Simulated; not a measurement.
# Ni: biaxial against axial strain

Aim: for Ni, strain the cell in the xy plane and along z independently.

Program: an electronic-structure code. Level of theory: DFT PBE, scalar-relativistic, plane waves, PAW. These are calculated values, not measurements.

1 further run of the same task is left out (it didn't finish).

**1. The system as given**

The structure is cubic, space group Fm-3m (No. 225). Conventional cell: a = 3.536 Å, b = 3.536 Å, c = 3.536 Å, α = 90.00°, β = 90.00°, γ = 90.00°. Around Ni (site symmetry m-3m) lie 12 Ni at 2.50 Å.

Structure file:

```
Ni
1.0
     0.00000    1.76795    1.76795
     1.76795    0.00000    1.76795
     1.76795    1.76795    0.00000
Ni
1
Direct
  0.00000 0.00000 0.00000
```

Source of the structure: the Crystallography Open Database.

**2. Quick check of gap, pressure and forces**

input.yaml

```yaml
crystal:
  lattice:
    - [0.0, 1.76795, 1.76795]
    - [1.76795, 0.0, 1.76795]
    - [1.76795, 1.76795, 0.0]
  atoms:
    - { symbol: Ni, position: [0.0, 0.0, 0.0], spin: 2.0 }
basis:
  ecutwfc: 420
kpoints:
  mp_grid: { grid: [8, 8, 8] }
hamiltonian:
  xc: pbe
scf:
  occupations: { method: gaussian, width: 0.1 }
  lower_state_search: "off"
output:
  forces: true
  stress: true
  eigenvalues: true
  populations: true
magnetization:
  spin_polarized: true
```

The run is started by

```console
> dft run input.yaml --threads 1 --pin off --max-ram 1228MiB --backend cpu --events-out ev --progress --plain --runs-dir out
```

The program printed, cut to the lines that bear on the results:

```text
[...]
SCF converged after 9 iterations
Magnetization: 0.6992 μB (9.3496 up, 8.6504 down)
Absolute magnetization: 0.7898 μB (∫|ρ↑−ρ↓|, with the PAW one-centre terms)
Spin contamination: 0.0071 ħ² per cell (⟨S²⟩ above its minimum at these occupations)
Per-site moments (μB) at R_I (Å): [(0.7380937859013412, 1.0313567828839743)]
Free energy (F): -5839.724940 eV
[...]
E sigma→0 (E₀):  -5839.719998 eV
Entropy (-TS):   -0.009884 eV (-9.884 meV/atom)
Fermi energy:    17.830473 eV
[...]
--- Forces (eV/Å), atoms counted from 1 ---
  atom   1  Ni    -0.00000000    -0.00000000     0.00000000
[...]
--- Stress (GPa, compression-positive) ---
       -2.615714      -0.000000       0.000000
       -0.000000      -2.615714       0.000000
        0.000000       0.000000      -2.615714
  P = ⅓ Tr σ = -2.6157 GPa (-26.157 kbar)
--- Band table (eV; the first three rows and the last of 58) ---
  k-point 0 ↑: bands = ["-85.8877", "-46.1499", "-46.1499", "-46.1499", "8.8058", "15.3494", "15.3494", "15.3494", "16.5135", "16.5135", "41.1887", "45.0331", "45.0331", "45.0331"]
[...]
--- Löwdin populations: 1 site ---
  site symbol       q [e]    m [muB]
     0     Ni     17.7743     0.7315
  spilling = 0.012541 (of n_electrons = 18.000000)
```

Wall time 1.2 s (1 thread of an Arm CPU, shared host); peak memory 0.3 GiB.

Per atom:

```csv
atom,moment in the atom's sphere (μB),Löwdin electrons
Ni1,0.74,17.77
```

The Löwdin counts miss 0.23 of the 18 electrons, which the atomic orbitals do not span, so they are no charges.

No relaxation comes first: the listed cell is the starting point.

**3. Zero of the scan**

input.yaml

```yaml
crystal:
  lattice:
    - [0.0, 1.76795, 1.76795]
    - [1.76795, 0.0, 1.76795]
    - [1.76795, 1.76795, 0.0]
  atoms:
    - { symbol: Ni, position: [0.0, 0.0, 0.0], spin: 0.81 }
basis:
  ecutwfc: 420
kpoints:
  mp_grid: { grid: [22, 22, 22] }
hamiltonian:
  xc: pbe
scf:
  occupations: { method: gaussian, width: 0.15 }
output:
  forces: true
  stress: true
  eigenvalues: true
  populations: true
  write_density: true
  write_potential: true
  elf: true
  volumetric_format: npy
magnetization:
  spin_polarized: true
```

The run is started by

```console
> dft run input.yaml --threads 1 --pin off --max-ram 1228MiB --backend cpu --events-out ev --progress --plain --runs-dir out
```

The program printed, cut to the lines that bear on the results:

```text
Warning: RAYON_NUM_THREADS=1 ignored (pool sized by the plan → 1); use --threads N
[...]
Pseudopotentials: kind: paw
Pseudopotential: Ni, paw, valence charge 18, recommended cutoff 420 eV (normal), Ni.paw
Functional definition: PBE
[...]
Crystal: 1 atoms, lattice volume = 11.052 Å³
Basis set: ecut = 420 eV, 181 PW (Γ), exchange–correlation on 36×36×36 points (8 copies of the dense FFT grid, shifted against one another)
Bands: 14, of which v1, the nominal top of the filled ones, is band 9 counted from 1 (8 counted from 0)
Symmetry: 48 space group operations
Space group: Fm-3m (ITA 225), of the structure as read, at distance tolerance 2.2e-5 Å
Magnetic group: BNS 225.116 (UNI 1618), of the structure as read, at distance tolerance 2.2e-5 Å
k-points: 328 of 10648
[...]
Starting moments: Σ|m| = 0.81 μB on 1 of 1 site
[...]
Absolute magnetization: 0.7411 μB (∫|ρ↑−ρ↓|, with the PAW one-centre terms)
Spin contamination: 0.0075 ħ² per cell (⟨S²⟩ above its minimum at these occupations)
Per-site moments (μB) at R_I (Å): [(0.686760130709047, 1.0313567828839743)]
Free energy (F): -5839.729192 eV
[...]
E sigma→0 (E₀):  -5839.719562 eV
Entropy (-TS):   -0.019261 eV (-19.261 meV/atom)
Fermi energy:    17.831728 eV
[...]
--- Forces (eV/Å), atoms counted from 1 ---
  atom   1  Ni    -0.00000000     0.00000000    -0.00000000
[...]
--- Stress (GPa, compression-positive) ---
       -2.693027      -0.000000      -0.000000
       -0.000000      -2.693027      -0.000000
       -0.000000      -0.000000      -2.693027
  P = ⅓ Tr σ = -2.6930 GPa (-26.930 kbar)
--- Band table (eV; the first three rows and the last of 656) ---
  k-point 0 ↑: bands = ["-85.8304", "-46.0942", "-46.0942", "-46.0942", "8.8116", "15.3966", "15.3966", "15.3966", "16.5607", "16.5607", "41.1912", "45.0386", "45.0386", "45.0386"]
[...]
--- Löwdin populations: 1 site ---
  site symbol       q [e]    m [muB]
     0     Ni     17.7784     0.6782
  spilling = 0.012310 (of n_electrons = 18.000000)
```

Run time: 11 s. Hardware: 1 thread of an Arm CPU, shared host; peak memory 0.41 GiB.

Per atom:

```csv
atom,moment in the atom's sphere (μB),Löwdin electrons
Ni1,0.69,17.78
```

The Löwdin counts miss 0.22 of the 18 electrons, which the atomic orbitals do not span, so they are no charges.

Axes a, b and c in the maps are those of this run's conventional cell (a, b, c = 3.536, 3.536, 3.536 Å).

Density in a lattice plane of the grid's cell (edges 3.54 and 3.54 Å, at 0.000 of the third edge), which holds Ni.

Values in e/Å³, 12 rows by 12 columns:
```
29.06 14.81  2.65  0.59  0.25  0.20  0.19  0.20  0.25  0.59  2.63 14.89
 4.30  2.65  0.83  0.38  0.27  0.25  0.26  0.25  0.27  0.38  0.83  2.63
 0.77  0.59  0.38  0.33  0.38  0.59  0.77  0.59  0.38  0.33  0.38  0.59
 0.26  0.25  0.27  0.38  0.83  2.65  4.30  2.63  0.83  0.38  0.27  0.25
 0.19  0.20  0.25  0.59  2.65 14.81 29.06 14.89  2.63  0.59  0.25  0.20
 0.17  0.19  0.26  0.77  4.30 29.06 60.66 29.06  4.30  0.77  0.26  0.19
 0.19  0.20  0.25  0.59  2.63 14.89 29.06 14.81  2.65  0.59  0.25  0.20
 0.26  0.25  0.27  0.38  0.83  2.63  4.30  2.65  0.83  0.38  0.27  0.25
 0.77  0.59  0.38  0.33  0.38  0.59  0.77  0.59  0.38  0.33  0.38  0.59
 4.30  2.63  0.83  0.38  0.27  0.25  0.26  0.25  0.27  0.38  0.83  2.65
29.06 14.89  2.63  0.59  0.25  0.20  0.19  0.20  0.25  0.59  2.65 14.81
60.66 29.06  4.30  0.77  0.26  0.19  0.17  0.19  0.26  0.77  4.30 29.06
```
Columns run along the first of these edges and rows up along the second, over one cell in 12 and 12 even steps from the bottom left corner. Atoms in the plane (fractional): Ni at (0.00, 0.00), Ni at (0.50, 0.50).

ELF in the same plane.

Values, 12 rows by 12 columns:
```
0.55 0.43 0.27 0.19 0.21 0.24 0.24 0.24 0.21 0.19 0.27 0.43
0.32 0.27 0.19 0.20 0.25 0.21 0.19 0.21 0.25 0.20 0.19 0.27
0.20 0.19 0.20 0.23 0.20 0.19 0.20 0.19 0.20 0.23 0.20 0.19
0.19 0.21 0.25 0.20 0.19 0.27 0.32 0.27 0.19 0.20 0.25 0.21
0.24 0.24 0.21 0.19 0.27 0.43 0.55 0.43 0.27 0.19 0.21 0.24
0.24 0.24 0.19 0.20 0.32 0.55 0.74 0.55 0.32 0.20 0.19 0.24
0.24 0.24 0.21 0.19 0.27 0.43 0.55 0.43 0.27 0.19 0.21 0.24
0.19 0.21 0.25 0.20 0.19 0.27 0.32 0.27 0.19 0.20 0.25 0.21
0.20 0.19 0.20 0.23 0.20 0.19 0.20 0.19 0.20 0.23 0.20 0.19
0.32 0.27 0.19 0.20 0.25 0.21 0.19 0.21 0.25 0.20 0.19 0.27
0.55 0.43 0.27 0.19 0.21 0.24 0.24 0.24 0.21 0.19 0.27 0.43
0.74 0.55 0.32 0.20 0.19 0.24 0.24 0.24 0.19 0.20 0.32 0.55
```
Columns run along the first of these edges and rows up along the second, over one cell in 12 and 12 even steps from the bottom left corner. Atoms in the plane (fractional): Ni at (0.00, 0.00), Ni at (0.50, 0.50).

Both are smooth fields of the valence electrons: close to the nuclei they are not physical.

Spin density (up less down) in a lattice plane of the grid's cell (edges 3.54 and 3.54 Å, at 0.000 of the third edge), which holds Ni.

Values in e/Å³, 12 rows by 12 columns:
```
 1.29  0.67  0.10  0.01 -0.01 -0.01 -0.01 -0.01 -0.01  0.01  0.09  0.67
 0.10  0.10  0.03  0.00 -0.01 -0.01 -0.01 -0.01 -0.01  0.00  0.03  0.09
 0.01  0.01  0.00 -0.01  0.00  0.01  0.01  0.01  0.00 -0.01  0.00  0.01
-0.01 -0.01 -0.01  0.00  0.03  0.10  0.10  0.09  0.03  0.00 -0.01 -0.01
-0.01 -0.01 -0.01  0.01  0.10  0.67  1.29  0.67  0.09  0.01 -0.01 -0.01
-0.01 -0.01 -0.01  0.01  0.10  1.29  2.94  1.29  0.10  0.01 -0.01 -0.01
-0.01 -0.01 -0.01  0.01  0.09  0.67  1.29  0.67  0.10  0.01 -0.01 -0.01
-0.01 -0.01 -0.01  0.00  0.03  0.09  0.10  0.10  0.03  0.00 -0.01 -0.01
 0.01  0.01  0.00 -0.01  0.00  0.01  0.01  0.01  0.00 -0.01  0.00  0.01
 0.10  0.09  0.03  0.00 -0.01 -0.01 -0.01 -0.01 -0.01  0.00  0.03  0.10
 1.29  0.67  0.09  0.01 -0.01 -0.01 -0.01 -0.01 -0.01  0.01  0.10  0.67
 2.94  1.29  0.10  0.01 -0.01 -0.01 -0.01 -0.01 -0.01  0.01  0.10  1.29
```
Columns run along the first of these edges and rows up along the second, over one cell in 12 and 12 even steps from the bottom left corner. Atoms in the plane (fractional): Ni at (0.00, 0.00), Ni at (0.50, 0.50).

The reference gives a free energy of -5839.7292 eV, pressure -2.69 GPa, largest force 0.000 eV/Å and gap on the mesh none (metal).

**4. Changing settings: mp_grid.grid [28, 28, 28], occupations.method cold, occupations.width 0.2**

input.yaml

```yaml
crystal:
  lattice:
    - [0.0, 1.76795, 1.76795]
    - [1.76795, 0.0, 1.76795]
    - [1.76795, 1.76795, 0.0]
  atoms:
    - { symbol: Ni, position: [0.0, 0.0, 0.0], spin: 0.81 }
basis:
  ecutwfc: 420
kpoints:
  mp_grid: { grid: [28, 28, 28] }
hamiltonian:
  xc: pbe
scf:
  occupations: { method: cold, width: 0.2 }
output:
  forces: true
  eigenvalues: true
  stress: true
magnetization:
  spin_polarized: true
```

The run is started by

```console
> dft run input.yaml --threads 1 --pin off --max-ram 1228MiB --backend cpu --events-out ev --progress --plain --runs-dir out
```

The program printed, cut to the lines that bear on the results:

```text
Warning: RAYON_NUM_THREADS=1 ignored (pool sized by the plan → 1); use --threads N
[...]
[... 3 set-up lines as earlier in the session ...]
[...]
Crystal: 1 atoms, lattice volume = 11.052 Å³
Basis set: ecut = 420 eV, 181 PW (Γ), exchange–correlation on 36×36×36 points (8 copies of the dense FFT grid, shifted against one another)
Bands: 14, of which v1, the nominal top of the filled ones, is band 9 counted from 1 (8 counted from 0)
[... 2 set-up lines as earlier in the session ...]
Magnetic group: BNS 225.116 (UNI 1618), of the structure as read, at distance tolerance 2.2e-5 Å
k-points: 624 of 21952
[...]
Starting moments: Σ|m| = 0.81 μB on 1 of 1 site
[...]
SCF converged after 13 iterations
Magnetization: 0.6437 μB (9.3219 up, 8.6781 down)
Absolute magnetization: 0.7388 μB (∫|ρ↑−ρ↓|, with the PAW one-centre terms)
Spin contamination: 0.0075 ħ² per cell (⟨S²⟩ above its minimum at these occupations)
Per-site moments (μB) at R_I (Å): [(0.6837187460587855, 1.0313567828839743)]
Free energy (F): -5839.721122 eV
[...]
E sigma→0 (E₀):  -5839.719766 eV
Entropy (-TS):   -0.004067 eV (-4.067 meV/atom)
Fermi energy:    17.836048 eV
[...]
--- Forces (eV/Å), atoms counted from 1 ---
  atom   1  Ni    -0.00000000     0.00000000    -0.00000000
[...]
--- Stress (GPa, compression-positive) ---
       -2.863133       0.000000      -0.000000
       -0.000000      -2.863133      -0.000000
       -0.000000      -0.000000      -2.863133
  P = ⅓ Tr σ = -2.8631 GPa (-28.631 kbar)
--- Band table (eV; the first three rows and the last of 1248) ---
  k-point 0 ↑: bands = ["-85.8297", "-46.0935", "-46.0935", "-46.0935", "8.8122", "15.3953", "15.3953", "15.3953", "16.5648", "16.5648", "41.1913", "45.0398", "45.0398", "45.0398"]
[...]
```

Wall time 20 s (1 thread of an Arm CPU, shared host); peak memory 0.5 GiB.

```csv
run,ending,energy change,pressure (GPa),gap (eV),abs. moment (μB),force (eV/Å),cycles,time
step 3,converged,0,-2.7,0.00,0.74,0.00,10,11 s
variant,converged,-0.2 meV/atom (σ→0),-2.9,0.00,0.74,0.00,13,20 s
```

Changing the k-point mesh and smearing leaves the energy as it was (-0.2 meV/atom).

**5. Setting up biaxial against axial strain**

The cell is strained by p along both x and y and by q along z, with fractional coordinates fixed.

(Continued in part 2 of 2.)

Hardware used for the timed runs behind this: one thread of Arm Neoverse V2 or Intel Xeon Platinum 8375C (Ice Lake), where recorded. Some machines were shared, and the program was a development build.
